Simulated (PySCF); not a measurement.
# TeCl: basis, grid and Hamiltonian, part 3 of 3

PySCF 2.14.0; each run moves one setting of the base script, with the edits that it forces.

## Step 5: Sbkjc

Variant 3 changes basis set: crenbl → sbkjc. The core potential changes with it: totals don't compare.

input.py

```python
from pyscf import gto, dft
from pyscf.geomopt.geometric_solver import optimize

mol = gto.M(
    atom='Te 0 0 0; Cl 0 0 2.29',
    basis='sbkjc',
    ecp={'Te': 'sbkjc', 'Cl': 'sbkjc'},
    charge=0,
    spin=1,
    verbose=4,
)
mf = dft.UKS(mol, xc='b3pw91')
mf.kernel()
g = mf.nuc_grad_method()
g.grid_response = True
mol_eq = optimize(g.as_scanner(), maxsteps=30)
print('optimised geometry (angstrom)')
print(mol_eq.tostring('raw'))
print('orbital energies (hartree):', [e[max(0, n-3):n+3].round(4) for e, n in zip(mf.mo_energy, mol.nelec)])
```

Launch:

```sh
$ python input.py
```

The log of the run:

```text
PySCF version 2.14.0

[INPUT] verbose = 4
[INPUT] num. atoms = 2
[INPUT] num. electrons = 13
[INPUT] charge = 0
[INPUT] spin (= nelec alpha-beta = 2S) = 1
[INPUT] symmetry False subgroup None
[INPUT] Mole.unit = angstrom
[INPUT] Symbol           X                Y                Z      unit          X                Y                Z       unit  Magmom
[INPUT]  1 Te     0.000000000000   0.000000000000   0.000000000000 AA    0.000000000000   0.000000000000   0.000000000000 Bohr   0.0
[INPUT]  2 Cl     0.000000000000   0.000000000000   2.290000000000 AA    0.000000000000   0.000000000000   4.327472825254 Bohr   0.0

nuclear repulsion = 9.70543356272489
number of shells = 8
number of NR pGTOs = 36
number of NR cGTOs = 16
basis = sbkjc
ecp = {'Te': 'sbkjc', 'Cl': 'sbkjc'}

******** <class 'pyscf.dft.uks.UKS'> ********
method = UKS
initial guess = minao
damping factor = 0
level_shift factor = 0
DIIS = <class 'pyscf.scf.diis.CDIIS'>
diis_start_cycle = 1
diis_space = 8
diis_damp = 0
SCF conv_tol = 1e-09
SCF conv_tol_grad = None
SCF max_cycles = 50
direct_scf = True
direct_scf_tol = 1e-13
number electrons alpha = 7  beta = 6
XC library pyscf.dft.libxc version 7.0.0
    S. Lehtola, C. Steigemann, M. J.T. Oliveira, and M. A.L. Marques.,  SoftwareX 7, 1–5 (2018)
XC functionals = b3pw91
    A. D. Becke.,  J. Chem. Phys. 98, 5648 (1993)
radial grids:
    Treutler-Ahlrichs [JCP 102, 346 (1995); DOI:10.1063/1.469408] (M4) radial grids

becke partition: Becke, JCP 88, 2547 (1988); DOI:10.1063/1.454033
pruning grids: <function nwchem_prune>
grids dens level: 3
symmetrized grids: False
atomic radii adjust function: <function treutler_atomic_radii_adjust>
small_rho_cutoff = 0
Set gradient conv threshold to 3.16228e-05
tot grids = 40840
init E= -22.2756672660982
[... the frontier-level lines of each cycle are left out ...]

cycle= 1 E= -22.7172754200904  delta_E= -0.442  |g|= 0.564  |ddm|= 2.37
cycle= 2 E= -22.692709717788  delta_E= 0.0246  |g|= 0.544  |ddm|= 1.56
cycle= 3 E= -22.9879819132446  delta_E= -0.295  |g|= 0.035  |ddm|= 0.971
cycle= 4 E= -22.9895177226527  delta_E= -0.00154  |g|= 0.0219  |ddm|= 0.119
cycle= 5 E= -22.9900397083442  delta_E= -0.000522  |g|= 0.00342  |ddm|= 0.0399
cycle= 6 E= -22.9900606054282  delta_E= -2.09e-05  |g|= 0.000456  |ddm|= 0.0109
cycle= 7 E= -22.9900611288969  delta_E= -5.23e-07  |g|= 0.000105  |ddm|= 0.0019
cycle= 8 E= -22.9900611621128  delta_E= -3.32e-08  |g|= 1.5e-05  |ddm|= 0.000493
cycle= 9 E= -22.9900611631403  delta_E= -1.03e-09  |g|= 1.89e-06  |ddm|= 9.79e-05
cycle= 10 E= -22.9900611631548  delta_E= -1.45e-11  |g|= 2.66e-07  |ddm|= 1.27e-05
Extra cycle  E= -22.9900611631547  delta_E= 1.42e-14  |g|= 3.6e-07  |ddm|= 1.04e-06
converged SCF energy = -22.9900611631547  <S^2> = 0.75082314  2S+1 = 2.000823
Create scanner for <class 'pyscf.grad.uks.Gradients'>
Create scanner for <class 'pyscf.dft.uks.UKS'>
input.py

Current date and time:

#|     Arguments passed to driver run_optimizer():      |#
logIni                    <dir>
maxiter                   30
----------------------------------------------------------
Custom engine selected.
Bonds will be generated from interatomic distances less than 1.20 times sum of covalent radii
6 internal coordinates being used (instead of 6 Cartesians)
Internal coordinate system (atoms numbered from 1):
Distance 1-2
Translation-X 1-2
Translation-Y 1-2
Translation-Z 1-2
Rotation-A 1-2
Rotation-B 1-2
Rotation-C 1-2
> ===== Optimization Info: ====
> Job type: Energy minimization
> Maximum number of optimization cycles: 30
> Initial / maximum trust radius (Angstrom): 0.100 / 0.300
> Convergence Criteria:
> Will converge when all 5 criteria are reached:
>  |Delta-E| < 1.00e-06
>  RMS-Grad  < 3.00e-04
>  Max-Grad  < 4.50e-04
>  RMS-Disp  < 1.20e-03
>  Max-Disp  < 1.80e-03
> === End Optimization Info ===

Geometry optimization cycle 1
Cartesian coordinates (Angstrom)
 Atom        New coordinates             dX        dY        dZ
  Te   0.000000   0.000000   0.000000    0.000000  0.000000  0.000000
  Cl   0.000000   0.000000   2.290000    0.000000  0.000000  0.000000

WARN: Mole.unit (angstrom) is changed to Bohr

New geometry
   1 Te     0.000000000000   0.000000000000   0.000000000000 AA    0.000000000000   0.000000000000   0.000000000000 Bohr
   2 Cl     0.000000000000   0.000000000000   2.290000000000 AA    0.000000000000   0.000000000000   4.327472825254 Bohr

******** <class 'pyscf.scf.hf.UKS_Scanner'> ********
method = UKS_Scanner
initial guess = minao
damping factor = 0
level_shift factor = 0
DIIS = <class 'pyscf.scf.diis.CDIIS'>
diis_start_cycle = 1
diis_space = 8
diis_damp = 0
SCF conv_tol = 1e-09
SCF conv_tol_grad = None
SCF max_cycles = 50
direct_scf = True
direct_scf_tol = 1e-13
number electrons alpha = 7  beta = 6
XC library pyscf.dft.libxc version 7.0.0
    S. Lehtola, C. Steigemann, M. J.T. Oliveira, and M. A.L. Marques.,  SoftwareX 7, 1–5 (2018)
XC functionals = b3pw91
    A. D. Becke.,  J. Chem. Phys. 98, 5648 (1993)
radial grids:
    Treutler-Ahlrichs [JCP 102, 346 (1995); DOI:10.1063/1.469408] (M4) radial grids

becke partition: Becke, JCP 88, 2547 (1988); DOI:10.1063/1.454033
pruning grids: <function nwchem_prune>
grids dens level: 3
symmetrized grids: False
atomic radii adjust function: <function treutler_atomic_radii_adjust>
small_rho_cutoff = 0
Set gradient conv threshold to 3.16228e-05
tot grids = 40840
init E= -22.9900611631547
cycle= 1 E= -22.9900611631546  delta_E= 1.49e-13  |g|= 5.42e-07  |ddm|= 1.36e-06
Extra cycle  E= -22.9900611631542  delta_E= 3.62e-13  |g|= 8.19e-07  |ddm|= 2.03e-06
converged SCF energy = -22.9900611631542  <S^2> = 0.75082314  2S+1 = 2.000823

******** <class 'pyscf.grad.rhf.Gradients_Scanner'> for <class 'pyscf.scf.hf.UKS_Scanner'> ********
unit = Eh/Bohr
grid_response = True
--------------- UKS_Scanner gradients ---------------
         x                y                z
0 Te     0.0000000000     0.0000000000     0.0607861509
1 Cl    -0.0000000000    -0.0000000000    -0.0607861509
----------------------------------------------
cycle 1: E = -22.9900611632  dE = -22.9901  norm(grad) = 0.0859646
Step    0 : Gradient = 6.079e-02/6.079e-02 (rms/max) Energy = -22.9900611632
Hessian Eigenvalues: 5.00000e-02 5.00000e-02 5.00000e-02 ... 5.00000e-02 5.00000e-02 1.50324e-01

Geometry optimization cycle 2
Cartesian coordinates (Angstrom)
 Atom        New coordinates             dX        dY        dZ
  Te  -0.000000  -0.000000  -0.106991   -0.000000 -0.000000 -0.106991
  Cl   0.000000   0.000000   2.396991    0.000000  0.000000  0.106991
New geometry
   1 Te    -0.000000000000  -0.000000000000  -0.106991199143 AA   -0.000000000000  -0.000000000000  -0.202184064120 Bohr
   2 Cl     0.000000000000   0.000000000000   2.396991199143 AA    0.000000000000   0.000000000000   4.529656889374 Bohr

******** <class 'pyscf.scf.hf.UKS_Scanner'> ********
method = UKS_Scanner
initial guess = minao
damping factor = 0
level_shift factor = 0
DIIS = <class 'pyscf.scf.diis.CDIIS'>
diis_start_cycle = 1
diis_space = 8
diis_damp = 0
SCF conv_tol = 1e-09
SCF conv_tol_grad = None
SCF max_cycles = 50
direct_scf = True
direct_scf_tol = 1e-13
number electrons alpha = 7  beta = 6
XC library pyscf.dft.libxc version 7.0.0
    S. Lehtola, C. Steigemann, M. J.T. Oliveira, and M. A.L. Marques.,  SoftwareX 7, 1–5 (2018)
XC functionals = b3pw91
    A. D. Becke.,  J. Chem. Phys. 98, 5648 (1993)
radial grids:
    Treutler-Ahlrichs [JCP 102, 346 (1995); DOI:10.1063/1.469408] (M4) radial grids

becke partition: Becke, JCP 88, 2547 (1988); DOI:10.1063/1.454033
pruning grids: <function nwchem_prune>
grids dens level: 3
symmetrized grids: False
atomic radii adjust function: <function treutler_atomic_radii_adjust>
small_rho_cutoff = 0
Set gradient conv threshold to 3.16228e-05
tot grids = 40840
init E= -22.9747253761798
cycle= 1 E= -22.9985365527931  delta_E= -0.0238  |g|= 0.0257  |ddm|= 0.149
cycle= 2 E= -22.9982513319667  delta_E= 0.000285  |g|= 0.0336  |ddm|= 0.0982
cycle= 3 E= -22.9993591894255  delta_E= -0.00111  |g|= 0.00786  |ddm|= 0.0601
cycle= 4 E= -22.9994166341414  delta_E= -5.74e-05  |g|= 0.00048  |ddm|= 0.0111
cycle= 5 E= -22.9994174791294  delta_E= -8.45e-07  |g|= 0.000178  |ddm|= 0.00201
cycle= 6 E= -22.9994176445987  delta_E= -1.65e-07  |g|= 4.32e-05  |ddm|= 0.0012
cycle= 7 E= -22.9994176534193  delta_E= -8.82e-09  |g|= 1.07e-05  |ddm|= 0.000263
cycle= 8 E= -22.999417654037  delta_E= -6.18e-10  |g|= 3.64e-06  |ddm|= 7.54e-05
Extra cycle  E= -22.9994176540209  delta_E= 1.61e-11  |g|= 5.98e-06  |ddm|= 1.61e-05
converged SCF energy = -22.9994176540209  <S^2> = 0.75171954  2S+1 = 2.0017188

******** <class 'pyscf.grad.rhf.Gradients_Scanner'> for <class 'pyscf.scf.hf.UKS_Scanner'> ********
unit = Eh/Bohr
grid_response = True
--------------- UKS_Scanner gradients ---------------
         x                y                z
0 Te     0.0000000000    -0.0000000000    -0.0055700899
1 Cl    -0.0000000000     0.0000000000     0.0055700899
----------------------------------------------
cycle 2: E = -22.999417654  dE = -0.00935649  norm(grad) = 0.0078773
Step    1 : Displace = 1.070e-01/1.070e-01 (rms/max) Trust = 1.000e-01 (=) Grad = 5.570e-03/5.570e-03 (rms/max) E (change) = -22.9994176540 (-9.356e-03) Quality = 0.761
Hessian Eigenvalues: 5.00000e-02 5.00000e-02 5.00000e-02 ... 5.00000e-02 5.00000e-02 1.64099e-01

Geometry optimization cycle 3
Cartesian coordinates (Angstrom)
 Atom        New coordinates             dX        dY        dZ
  Te  -0.000000   0.000000  -0.098010   -0.000000  0.000000  0.008981
  Cl   0.000000  -0.000000   2.388010    0.000000 -0.000000 -0.008981
New geometry
   1 Te    -0.000000000000   0.000000000000  -0.098010120727 AA   -0.000000000000   0.000000000000  -0.185212285610 Bohr
   2 Cl     0.000000000000  -0.000000000000   2.388010120727 AA    0.000000000000  -0.000000000000   4.512685110864 Bohr

******** <class 'pyscf.scf.hf.UKS_Scanner'> ********
method = UKS_Scanner
initial guess = minao
damping factor = 0
level_shift factor = 0
DIIS = <class 'pyscf.scf.diis.CDIIS'>
diis_start_cycle = 1
diis_space = 8
diis_damp = 0
SCF conv_tol = 1e-09
SCF conv_tol_grad = None
SCF max_cycles = 50
direct_scf = True
direct_scf_tol = 1e-13
number electrons alpha = 7  beta = 6
XC library pyscf.dft.libxc version 7.0.0
    S. Lehtola, C. Steigemann, M. J.T. Oliveira, and M. A.L. Marques.,  SoftwareX 7, 1–5 (2018)
XC functionals = b3pw91
    A. D. Becke.,  J. Chem. Phys. 98, 5648 (1993)
radial grids:
    Treutler-Ahlrichs [JCP 102, 346 (1995); DOI:10.1063/1.469408] (M4) radial grids

becke partition: Becke, JCP 88, 2547 (1988); DOI:10.1063/1.454033
pruning grids: <function nwchem_prune>
grids dens level: 3
symmetrized grids: False
atomic radii adjust function: <function treutler_atomic_radii_adjust>
small_rho_cutoff = 0
Set gradient conv threshold to 3.16228e-05
tot grids = 40840
init E= -23.0019400742424
cycle= 1 E= -22.9995392061162  delta_E= 0.0024  |g|= 0.0021  |ddm|= 0.0109
cycle= 2 E= -22.9995380998823  delta_E= 1.11e-06  |g|= 0.00258  |ddm|= 0.00763
cycle= 3 E= -22.9995444091202  delta_E= -6.31e-06  |g|= 0.000633  |ddm|= 0.00464
cycle= 4 E= -22.9995448000285  delta_E= -3.91e-07  |g|= 3.72e-05  |ddm|= 0.000962
cycle= 5 E= -22.9995448065367  delta_E= -6.51e-09  |g|= 1.84e-05  |ddm|= 0.000183
cycle= 6 E= -22.9995448079687  delta_E= -1.43e-09  |g|= 4.52e-06  |ddm|= 0.000111
cycle= 7 E= -22.9995448080411  delta_E= -7.25e-11  |g|= 9.36e-07  |ddm|= 2.31e-05
Extra cycle  E= -22.9995448080449  delta_E= -3.74e-12  |g|= 3.63e-07  |ddm|= 4.09e-06
converged SCF energy = -22.9995448080449  <S^2> = 0.75159088  2S+1 = 2.0015902

******** <class 'pyscf.grad.rhf.Gradients_Scanner'> for <class 'pyscf.scf.hf.UKS_Scanner'> ********
unit = Eh/Bohr
grid_response = True
--------------- UKS_Scanner gradients ---------------
         x                y                z
0 Te    -0.0000000000    -0.0000000000    -0.0018727833
1 Cl     0.0000000000     0.0000000000     0.0018727833
----------------------------------------------
cycle 3: E = -22.999544808  dE = -0.000127154  norm(grad) = 0.00264852
Step    2 : Displace = 8.981e-03/8.981e-03 (rms/max) Trust = 1.414e-01 (+) Grad = 1.873e-03/1.873e-03 (rms/max) E (change) = -22.9995448080 (-1.272e-04) Quality = 1.345
Hessian Eigenvalues: 5.00000e-02 5.00000e-02 5.00000e-02 ... 5.00000e-02 5.00000e-02 1.08925e-01

Geometry optimization cycle 4
Cartesian coordinates (Angstrom)
 Atom        New coordinates             dX        dY        dZ
  Te  -0.000000   0.000000  -0.093461    0.000000  0.000000  0.004549
  Cl   0.000000  -0.000000   2.383461   -0.000000 -0.000000 -0.004549
New geometry
   1 Te    -0.000000000000   0.000000000000  -0.093460967801 AA   -0.000000000000   0.000000000000  -0.176615632480 Bohr
   2 Cl     0.000000000000  -0.000000000000   2.383460967801 AA    0.000000000000  -0.000000000000   4.504088457734 Bohr

******** <class 'pyscf.scf.hf.UKS_Scanner'> ********
method = UKS_Scanner
initial guess = minao
damping factor = 0
level_shift factor = 0
DIIS = <class 'pyscf.scf.diis.CDIIS'>
diis_start_cycle = 1
diis_space = 8
diis_damp = 0
SCF conv_tol = 1e-09
SCF conv_tol_grad = None
SCF max_cycles = 50
direct_scf = True
direct_scf_tol = 1e-13
number electrons alpha = 7  beta = 6
XC library pyscf.dft.libxc version 7.0.0
    S. Lehtola, C. Steigemann, M. J.T. Oliveira, and M. A.L. Marques.,  SoftwareX 7, 1–5 (2018)
XC functionals = b3pw91
    A. D. Becke.,  J. Chem. Phys. 98, 5648 (1993)
radial grids:
    Treutler-Ahlrichs [JCP 102, 346 (1995); DOI:10.1063/1.469408] (M4) radial grids

becke partition: Becke, JCP 88, 2547 (1988); DOI:10.1063/1.454033
pruning grids: <function nwchem_prune>
grids dens level: 3
symmetrized grids: False
atomic radii adjust function: <function treutler_atomic_radii_adjust>
small_rho_cutoff = 0
Set gradient conv threshold to 3.16228e-05
tot grids = 40840
init E= -23.0007787341282
cycle= 1 E= -22.9995586872183  delta_E= 0.00122  |g|= 0.00106  |ddm|= 0.0056
cycle= 2 E= -22.9995584490853  delta_E= 2.38e-07  |g|= 0.00129  |ddm|= 0.00386
cycle= 3 E= -22.9995600265098  delta_E= -1.58e-06  |g|= 0.000322  |ddm|= 0.00234
cycle= 4 E= -22.999560127019  delta_E= -1.01e-07  |g|= 1.86e-05  |ddm|= 0.000487
cycle= 5 E= -22.9995601285846  delta_E= -1.57e-09  |g|= 9.04e-06  |ddm|= 8.95e-05
cycle= 6 E= -22.9995601289227  delta_E= -3.38e-10  |g|= 2.21e-06  |ddm|= 5.36e-05
Extra cycle  E= -22.9995601289291  delta_E= -6.42e-12  |g|= 2.89e-06  |ddm|= 1.01e-05
converged SCF energy = -22.9995601289291  <S^2> = 0.75153111  2S+1 = 2.0015305

******** <class 'pyscf.grad.rhf.Gradients_Scanner'> for <class 'pyscf.scf.hf.UKS_Scanner'> ********
unit = Eh/Bohr
grid_response = True
--------------- UKS_Scanner gradients ---------------
         x                y                z
0 Te    -0.0000000000     0.0000000000     0.0001057608
1 Cl     0.0000000000    -0.0000000000    -0.0001057608
----------------------------------------------
cycle 4: E = -22.9995601289  dE = -1.53209e-05  norm(grad) = 0.000149568
Step    3 : Displace = 4.549e-03/4.549e-03 (rms/max) Trust = 2.000e-01 (+) Grad = 1.058e-04/1.058e-04 (rms/max) E (change) = -22.9995601289 (-1.532e-05) Quality = 0.952
Hessian Eigenvalues: 5.00000e-02 5.00000e-02 5.00000e-02 ... 5.00000e-02 5.00000e-02 1.15076e-01

Geometry optimization cycle 5
Cartesian coordinates (Angstrom)
 Atom        New coordinates             dX        dY        dZ
  Te  -0.000000   0.000000  -0.093704    0.000000 -0.000000 -0.000243
  Cl   0.000000  -0.000000   2.383704   -0.000000  0.000000  0.000243
New geometry
   1 Te    -0.000000000000   0.000000000000  -0.093704137509 AA   -0.000000000000   0.000000000000  -0.177075156631 Bohr
   2 Cl     0.000000000000  -0.000000000000   2.383704137509 AA    0.000000000000  -0.000000000000   4.504547981885 Bohr

******** <class 'pyscf.scf.hf.UKS_Scanner'> ********
method = UKS_Scanner
initial guess = minao
damping factor = 0
level_shift factor = 0
DIIS = <class 'pyscf.scf.diis.CDIIS'>
diis_start_cycle = 1
diis_space = 8
diis_damp = 0
SCF conv_tol = 1e-09
SCF conv_tol_grad = None
SCF max_cycles = 50
direct_scf = True
direct_scf_tol = 1e-13
number electrons alpha = 7  beta = 6
XC library pyscf.dft.libxc version 7.0.0
    S. Lehtola, C. Steigemann, M. J.T. Oliveira, and M. A.L. Marques.,  SoftwareX 7, 1–5 (2018)
XC functionals = b3pw91
    A. D. Becke.,  J. Chem. Phys. 98, 5648 (1993)
radial grids:
    Treutler-Ahlrichs [JCP 102, 346 (1995); DOI:10.1063/1.469408] (M4) radial grids

becke partition: Becke, JCP 88, 2547 (1988); DOI:10.1063/1.454033
pruning grids: <function nwchem_prune>
grids dens level: 3
symmetrized grids: False
atomic radii adjust function: <function treutler_atomic_radii_adjust>
small_rho_cutoff = 0
Set gradient conv threshold to 3.16228e-05
tot grids = 40840
init E= -22.9994953146154
cycle= 1 E= -22.9995601708333  delta_E= -6.49e-05  |g|= 6.01e-05  |ddm|= 0.000304
cycle= 2 E= -22.9995601692356  delta_E= 1.6e-09  |g|= 7.82e-05  |ddm|= 0.000224
cycle= 3 E= -22.9995601751185  delta_E= -5.88e-09  |g|= 1.59e-05  |ddm|= 0.000136
cycle= 4 E= -22.9995601753625  delta_E= -2.44e-10  |g|= 9.22e-07  |ddm|= 2.43e-05
Extra cycle  E= -22.9995601753659  delta_E= -3.32e-12  |g|= 5.49e-07  |ddm|= 3.9e-06
converged SCF energy = -22.9995601753659  <S^2> = 0.75153352  2S+1 = 2.0015329

******** <class 'pyscf.grad.rhf.Gradients_Scanner'> for <class 'pyscf.scf.hf.UKS_Scanner'> ********
unit = Eh/Bohr
grid_response = True
--------------- UKS_Scanner gradients ---------------
         x                y                z
0 Te     0.0000000000    -0.0000000000    -0.0000018413
1 Cl    -0.0000000000     0.0000000000     0.0000018413
----------------------------------------------
cycle 5: E = -22.9995601754  dE = -4.64368e-08  norm(grad) = 2.60397e-06
Step    4 : Displace = 2.432e-04/2.432e-04 (rms/max) Trust = 2.828e-01 (+) Grad = 1.841e-06/1.841e-06 (rms/max) E (change) = -22.9995601754 (-4.644e-08) Quality = 0.955
Hessian Eigenvalues: 5.00000e-02 5.00000e-02 5.00000e-02 ... 5.00000e-02 5.00000e-02 1.15076e-01
Converged! =D

    #| If this code has benefited your research, please support us by citing: |#
    #| Wang, L.-P.; Song, C.C. (2016) "Geometry optimization made simple with |#
    #| translation and rotation coordinates", J. Chem, Phys. 144, 214108.     |#
    #|                                     |#
optimised geometry (angstrom)
Te         -0.00000000        0.00000000       -0.09370414
Cl          0.00000000       -0.00000000        2.38370414
orbital energies (hartree): [array([-0.3638, -0.275 , -0.2418, -0.107 ,  0.1634,  0.1654]), array([-0.3607, -0.3569, -0.2309, -0.1742, -0.0955,  0.1711])]
```

Wall time 5.2 s (1 thread, shared host).

This run: at the starting geometry E(SCF) = -22.990061 Eh, 10 cycles, ⟨S²⟩ = 0.751, optimised bond 2.477 Å in 5 steps; the optimisation lowers the energy by 0.258 eV.

Relaxation path:

| step | energy from step 1 (hartree) |
| --- | --- |
| 1 | 0.000000 |
| 2 | -0.009356 |
| 3 | -0.009484 |
| 4 | -0.009499 |
| 5 | -0.009499 |

The bond:

| bond | before (Å) | after (Å) | change (Å) |
| --- | --- | --- | --- |
| Te1–Cl2 | 2.290 | 2.477 | +0.187 |

## Step 6: All runs together

This closing draws on all 3 parts.

| run | E(SCF) (hartree) | from base (eV) | cycles | gap, α spin (eV) | functions | after the SCF |
| --- | --- | --- | --- | --- | --- | --- |
| base | -111.266893 | 0 | 11 | 3.63 | 48 | bond 2.455 Å, -0.190 eV |
| core potential off (poor choice) | -1874.841986 | not comparable | 11 | 2.18 | 48 | bond 2.687 Å, -4.380 eV |
| x2c-svpall (core potential off, X2C on) | -7254.715372 | not comparable | 9 | 3.86 | 54 | bond 2.358 Å, -0.037 eV |
| sbkjc | -22.990061 | not comparable | 10 | 3.67 | 16 | bond 2.477 Å, -0.258 eV |

SCF columns refer to the geometry typed in the script.

Wall time on 1 thread, shared host, start-up included: base 12 s; core potential off (poor choice) 16 s; x2c-svpall (core potential off, X2C on) 31 s; sbkjc 5.2 s.

In words: Rows marked «poor choice» come from settings spoiled on purpose.
